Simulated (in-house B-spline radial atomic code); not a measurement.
# Sm⁵⁰⁺: RPA and G0W0 on different mean-field starts

G0W0 and RPA are one-shot methods. How much does the choice of start matter for Sm⁵⁰⁺?

The numbers are computed with an in-house B-spline radial atomic code, version 1 (RPA, second order, AC-SOSEX and G0W0 (contour deformation) on a scalar-relativistic mean field, all electrons; no spin-orbit coupling, Breit or QED terms, no two-electron picture change), except any that are marked as measured or tabulated.

**1. The system**

* element: samarium (Z = 62)
* charge: +50
* electrons: 12
* configuration: [Ne] 3s2
* next ion, run as well: [Ne] 3s1
* Hamiltonian: scalar-relativistic (spin-free one-electron X2C), finite nucleus
* starts: Hartree-Fock, PBE, CAM-B3LYP, ωB97X, PBEsol

The outer shells:

Sm50+
```
[Ne] core
3s [↑↓]
```

**2. Run with the Hartree-Fock start**

Settings, as recorded:

```ini
Z = 62
electrons = 12.0
configuration = [Ne] 3s2
hamiltonian = x2c
method = hf
lmax = 9
rms_radius = 5.0819
spin_polarised = False
box_radius = 2.1
intervals = 60
```

On the command line:

```
$ python run_gw.py task.json out
```

task.json lists these runs, among others, and the program works through them in turn.

From the run's result record (rounded, not every field):

```text
{
  "status": "converged",
  "energies [hartree]": {
    "mean_field": -7841.358323,
    "exx_total": -7841.358323,
    "exchange": -118.739052,
    "rpa": -0.97943485,
    "rpa_summed": -0.97476927,
    "direct_second_order": -1.0221589,
    "second_order_exchange": 0.38216655,
    "sosex": 0.36612821
  },
  "rpa_by_multipole [hartree]": [-0.1975, -0.506498, -0.149392, -0.0711154, -0.0257866, -0.0117683, -0.00616433, -0.00354777, -0.00218203, -0.000711044, -0.00010386],
  "polarisability [bohr^3: independent particles, RPA]": [0.00590362, 0.0045771],
  "gap [hartree]": 11.80923,
  "levels [hartree]": [
    {"name": "3s", "occ": 1, "e": -167.3165, "sx": -5.309819, "vxc": -5.309819, "sc": -0.2061389, "z": 0.9934814, "qp": -167.523, "tail": -0.0003759034},
    {"name": "2p", "occ": 1, "e": -383.3431, "sx": -15.97983, "vxc": -15.97983, "sc": 0.1362777, "z": 0.9979624, "qp": -383.2078, "tail": -0.001003054},
    {"name": "2s", "occ": 1, "e": -413.1952, "sx": -17.36837, "vxc": -17.36837, "sc": -0.04731843, "z": 0.9207795, "qp": -413.2433, "tail": -0.0008324426},
    {"name": "1s", "occ": 1, "e": -1864.038, "sx": -48.12137, "vxc": -48.12137, "sc": 0.863599, "z": 0.9893455, "qp": -1863.175, "tail": -0.0004182104},
    {"name": "3p", "occ": 0, "e": -155.5072, "sx": -2.030428, "vxc": -2.030428, "sc": -0.1170909, "z": 0.9931463, "qp": -155.6248, "tail": -0.0004522916}
  ],
  "ion_energies [hartree]": {
    "mean_field": -7674.050105,
    "exx_total": -7674.050105,
    "exchange": -115.4819612,
    "rpa": -0.8015709,
    "rpa_summed": -0.79722544,
    "direct_second_order": -0.81902593,
    "second_order_exchange": 0.3208187,
    "sosex": 0.31404973
  }
}
```

It took 2.8 s on 1 thread, shared host.

In the record, exx_total is the Hartree-Fock functional on the start's orbitals, rpa_summed the RPA energy up to lmax and rpa the same with the tail beyond it, gap the smallest same-spin excitation energy of the start. For a level, e is the start's value, sx and sc the exchange and correlation self-energies, vxc the start's own term, z the quasi-particle weight, and qp = e + sx − vxc + sc + tail. Deeper levels of weight under 0.85 meet poles of the self-energy and are not shown.

G0W0 moves 3s down by 5.62 eV, to -4558.53 eV.

The largest part of the RPA energy comes from multipole 1 (52 % of the sum).

**3. Run with the PBE start**

The settings differ from step 2 so:

```diff
@@ -4,3 +4,3 @@
 hamiltonian = x2c
-method = hf
+method = pbe,pbe
 lmax = 9
```

Results of the run:

```text
{
  "status": "converged",
  "energies [hartree]": {
    "mean_field": -7842.002197,
    "exx_total": -7841.347914,
    "exchange": -118.7120916,
    "rpa": -1.0487418,
    "rpa_summed": -1.0440662,
    "direct_second_order": -1.1121741,
    "second_order_exchange": 0.4238884,
    "sosex": 0.39824513
  },
  "rpa_by_multipole [hartree]": [-0.202246, -0.562906, -0.156145, -0.0721634, -0.0260141, -0.0118379, -0.00619043, -0.00355904, -0.00218743, -0.000712753, -0.000103974],
  "polarisability [bohr^3: independent particles, RPA]": [0.00797066, 0.00570895],
  "gap [hartree]": 8.585557,
  "levels [hartree]": [
    {"name": "3s", "occ": 1, "e": -165.9507, "sx": -5.345832, "vxc": -3.978227, "sc": -0.2388575, "z": 0.990473, "qp": -167.5575, "tail": -0.000378454},
    {"name": "2p", "occ": 1, "e": -378.2023, "sx": -15.97612, "vxc": -10.83282, "sc": 0.1573507, "z": 0.9970227, "qp": -383.1892, "tail": -0.001001876},
    {"name": "2s", "occ": 1, "e": -406.5546, "sx": -17.32686, "vxc": -10.69237, "sc": 0.08478614, "z": 0.9898603, "qp": -413.1052, "tail": -0.0008935085},
    {"name": "1s", "occ": 1, "e": -1845.788, "sx": -48.11103, "vxc": -29.86263, "sc": 1.043912, "z": 0.9922133, "qp": -1862.993, "tail": -0.0004265022},
    {"name": "3p", "occ": 0, "e": -157.3651, "sx": -2.062392, "vxc": -3.930789, "sc": -0.140661, "z": 0.9890515, "qp": -155.6379, "tail": -0.0004566576}
  ],
  "ion_energies [hartree]": {
    "mean_field": -7674.410647,
    "exx_total": -7674.04053,
    "exchange": -115.4520321,
    "rpa": -0.83134526,
    "rpa_summed": -0.82699184,
    "direct_second_order": -0.85269364,
    "second_order_exchange": 0.34430982,
    "sosex": 0.33452224
  }
}
```

It took 2.8 s on 1 thread, shared host.

The 3s level moves from -4515.75 to -4559.47 eV (weight 0.99).

**4. Run with the CAM-B3LYP start**

The settings differ from step 3 so:

```diff
@@ -4,3 +4,3 @@
 hamiltonian = x2c
-method = pbe,pbe
+method = camb3lyp
 lmax = 9
```

Results of the run:

```text
{
  "status": "converged",
  "energies [hartree]": {
    "mean_field": -7842.638014,
    "exx_total": -7841.350948,
    "exchange": -118.7219403,
    "rpa": -1.0297533,
    "rpa_summed": -1.0250799,
    "direct_second_order": -1.086556,
    "second_order_exchange": 0.41176194,
    "sosex": 0.38923256
  },
  "rpa_by_multipole [hartree]": [-0.201307, -0.546858, -0.154445, -0.0719373, -0.0259655, -0.011823, -0.00618484, -0.00355661, -0.00218626, -0.000712391, -0.000103943],
  "polarisability [bohr^3: independent particles, RPA]": [0.00733724, 0.00537983],
  "gap [hartree]": 9.363127,
  "levels [hartree]": [
    {"name": "3s", "occ": 1, "e": -166.3339, "sx": -5.339999, "vxc": -4.356899, "sc": -0.2304985, "z": 0.9913258, "qp": -167.5479, "tail": -0.0003781681},
    {"name": "2p", "occ": 1, "e": -379.3156, "sx": -15.97767, "vxc": -11.95076, "sc": 0.1520957, "z": 0.9973498, "qp": -383.1914, "tail": -0.00100552},
    {"name": "2s", "occ": 1, "e": -407.936, "sx": -17.33447, "vxc": -12.08219, "sc": 0.06550556, "z": 0.9878852, "qp": -413.1237, "tail": -0.0008938161},
    {"name": "1s", "occ": 1, "e": -1849.536, "sx": -48.11445, "vxc": -33.62183, "sc": 1.007688, "z": 0.9921399, "qp": -1863.022, "tail": -0.000433119},
    {"name": "3p", "occ": 0, "e": -156.9708, "sx": -2.056959, "vxc": -3.528655, "sc": -0.1345418, "z": 0.9902961, "qp": -155.6341, "tail": -0.0004563244}
  ],
  "ion_energies [hartree]": {
    "mean_field": -7675.106315,
    "exx_total": -7674.043562,
    "exchange": -115.4634102,
    "rpa": -0.82375917,
    "rpa_summed": -0.81940744,
    "direct_second_order": -0.84391467,
    "second_order_exchange": 0.3376443,
    "sosex": 0.32883375
  }
}
```

Run time: 3.1 s. Hardware: 1 thread, shared host.

The 3s level moves from -4526.18 to -4559.21 eV (weight 0.99).

**5. Run with the ωB97X start**

The settings differ from step 4 so:

```diff
@@ -4,3 +4,3 @@
 hamiltonian = x2c
-method = camb3lyp
+method = wb97x
 lmax = 9
```

Results of the run:

```text
{
  "status": "converged",
  "energies [hartree]": {
    "mean_field": -7843.091978,
    "exx_total": -7841.348052,
    "exchange": -118.7300698,
    "rpa": -1.0298167,
    "rpa_summed": -1.0251418,
    "direct_second_order": -1.0864874,
    "second_order_exchange": 0.41167683,
    "sosex": 0.38921503
  },
  "rpa_by_multipole [hartree]": [-0.201277, -0.546802, -0.154526, -0.0719807, -0.0259784, -0.0118282, -0.00618727, -0.0035579, -0.00218701, -0.000712718, -0.000103964],
  "polarisability [bohr^3: independent particles, RPA]": [0.00729148, 0.0053497],
  "gap [hartree]": 9.403585,
  "levels [hartree]": [
    {"name": "3s", "occ": 1, "e": -166.3872, "sx": -5.344478, "vxc": -4.417683, "sc": -0.2310075, "z": 0.9913227, "qp": -167.5454, "tail": -0.0003787864},
    {"name": "2p", "occ": 1, "e": -379.1816, "sx": -15.97762, "vxc": -11.82192, "sc": 0.1517928, "z": 0.9973829, "qp": -383.1865, "tail": -0.001005719},
    {"name": "2s", "occ": 1, "e": -407.7948, "sx": -17.33656, "vxc": -11.94754, "sc": 0.0645075, "z": 0.9873001, "qp": -413.1202, "tail": -0.0008934466},
    {"name": "1s", "occ": 1, "e": -1848.905, "sx": -48.11618, "vxc": -32.99601, "sc": 1.010474, "z": 0.9921783, "qp": -1863.015, "tail": -0.0004334574},
    {"name": "3p", "occ": 0, "e": -156.9836, "sx": -2.058722, "vxc": -3.548566, "sc": -0.1347246, "z": 0.9903136, "qp": -155.629, "tail": -0.0004571338}
  ],
  "ion_energies [hartree]": {
    "mean_field": -7675.837867,
    "exx_total": -7674.041493,
    "exchange": -115.479089,
    "rpa": -0.82384154,
    "rpa_summed": -0.81948798,
    "direct_second_order": -0.84397382,
    "second_order_exchange": 0.33762515,
    "sosex": 0.32883555
  }
}
```

Wall time 3.1 s (1 thread, shared host).

Highest level 3s: -4527.63 eV in the start, -4559.14 eV after G0W0, weight 0.99.

**6. Run with the PBEsol start**

The settings differ from step 5 so:

```diff
@@ -4,3 +4,3 @@
 hamiltonian = x2c
-method = wb97x
+method = pbesol
 lmax = 9
```

Results of the run:

```text
{
  "status": "converged",
  "energies [hartree]": {
    "mean_field": -7838.534879,
    "exx_total": -7841.347801,
    "exchange": -118.6827315,
    "rpa": -1.0490942,
    "rpa_summed": -1.0444188,
    "direct_second_order": -1.112695,
    "second_order_exchange": 0.42414074,
    "sosex": 0.39841736
  },
  "rpa_by_multipole [hartree]": [-0.202239, -0.563247, -0.156166, -0.0721622, -0.0260135, -0.0118376, -0.00619024, -0.00355892, -0.00218736, -0.000712764, -0.000103966],
  "polarisability [bohr^3: independent particles, RPA]": [0.00798866, 0.00571834],
  "gap [hartree]": 8.566446,
  "levels [hartree]": [
    {"name": "3s", "occ": 1, "e": -165.9008, "sx": -5.345098, "vxc": -3.925641, "sc": -0.2386372, "z": 0.9904886, "qp": -167.5592, "tail": -0.0003785795},
    {"name": "2p", "occ": 1, "e": -378.1069, "sx": -15.97406, "vxc": -10.72681, "sc": 0.1576595, "z": 0.996979, "qp": -383.1975, "tail": -0.001001661},
    {"name": "2s", "occ": 1, "e": -406.3897, "sx": -17.32119, "vxc": -10.51556, "sc": 0.08587808, "z": 0.9900131, "qp": -413.1103, "tail": -0.0008935467},
    {"name": "1s", "occ": 1, "e": -1844.96, "sx": -48.09428, "vxc": -28.99218, "sc": 1.048574, "z": 0.9921619, "qp": -1863.014, "tail": -0.0004271415},
    {"name": "3p", "occ": 0, "e": -157.3343, "sx": -2.062436, "vxc": -3.8978, "sc": -0.1403204, "z": 0.9890484, "qp": -155.6397, "tail": -0.0004567205}
  ],
  "ion_energies [hartree]": {
    "mean_field": -7671.046731,
    "exx_total": -7674.040592,
    "exchange": -115.4245562,
    "rpa": -0.8314301,
    "rpa_summed": -0.82707675,
    "direct_second_order": -0.85280709,
    "second_order_exchange": 0.34443093,
    "sosex": 0.33461835
  }
}
```

Run time: 2.8 s. Hardware: 1 thread, shared host.

Highest level 3s: -4514.39 eV in the start, -4559.52 eV after G0W0, weight 0.99.

**7. Comparison**

```
       start  level  mean field (eV)  G0W0 (eV)  weight  RPA (hartree)  RPA+SOSEX (hartree)  α, direct RPA (bohr³)   time  miss (eV)
Hartree-Fock     3s         -4552.91   -4558.53   0.993       -0.97943             -0.61331               0.004577  2.8 s      +10.5
         PBE     3s         -4515.75   -4559.47   0.990       -1.04874             -0.65050               0.005709  2.8 s      +11.5
   CAM-B3LYP     3s         -4526.18   -4559.21   0.991       -1.02975             -0.64052               0.005380  3.1 s      +11.2
       ωB97X     3s         -4527.63   -4559.14   0.991       -1.02982             -0.64060               0.005350  3.1 s      +11.1
      PBEsol     3s         -4514.39   -4559.52   0.990       -1.04909             -0.65068               0.005718  2.8 s      +11.5
```

The miss is the G0W0 removal energy (the level with its sign changed) less the tabulated theoretical ionisation energy, 4548.0 ± 4 eV. Times are single runs on a shared host.

Removal energy from total energies of the two species (eV):

```
       start  mean field  HF functional     RPA  RPA+SOSEX  second order
Hartree-Fock      4552.7         4552.7  4557.5     4556.1        4556.5
         PBE      4560.4         4552.7  4558.6     4556.8        4557.6
   CAM-B3LYP      4558.8         4552.7  4558.3     4556.6        4557.3
       ωB97X      4551.2         4552.6  4558.2     4556.6        4557.2
      PBEsol      4557.6         4552.7  4558.6     4556.8        4557.6
```

**8. Summary of results**

| quantity | value |
| --- | --- |
| highest level, mean field (range over the runs) | -4552.91 to -4514.39 eV |
| highest level, G0W0 (range over the runs) | -4559.52 to -4558.53 eV |
| RPA correlation energy | -1.049 to -0.979 hartree |
| RPA+SOSEX | -0.6507 to -0.6133 hartree |
| tabulated theoretical ionisation energy (3s shell) | 4548.0 ± 4 eV (NIST Atomic Spectra Database, ionization energies) |
| G0W0 removal energy less that value | +10.5 to +11.5 eV |

What this shows: G0W0 turns a spread of 38.5 eV among the starts into one of 0.99 eV, 2.6 % of it. Starts without exact exchange bind the level too weakly, through self-interaction, and G0W0 pulls it down by 44 to 45 eV. The RPA energy is largest in size on PBEsol and smallest on Hartree-Fock, 6.6 % apart; over the runs it loosely follows the gap of the start, as smaller excitation energies give more correlation. All runs miss the tabulated theoretical ionisation energy, 4548.0 ± 4 eV, by about +11.2 eV (+0.25 %), far more than they differ among themselves. QED terms are left out, and with more than one electron Breit and picture-change terms too; in so highly charged an ion they add to the miss. Read as a removal energy, the bare PBE level is off by -32.3 eV (-0.71 %) and the nearest bare level, Hartree-Fock's, by +4.91 eV. As differences of total energies the mean miss over the starts is 8.1 eV for mean field, 10 eV for RPA, 8.6 eV for RPA+SOSEX. The reference's uncertainty exceeds the spread between them.
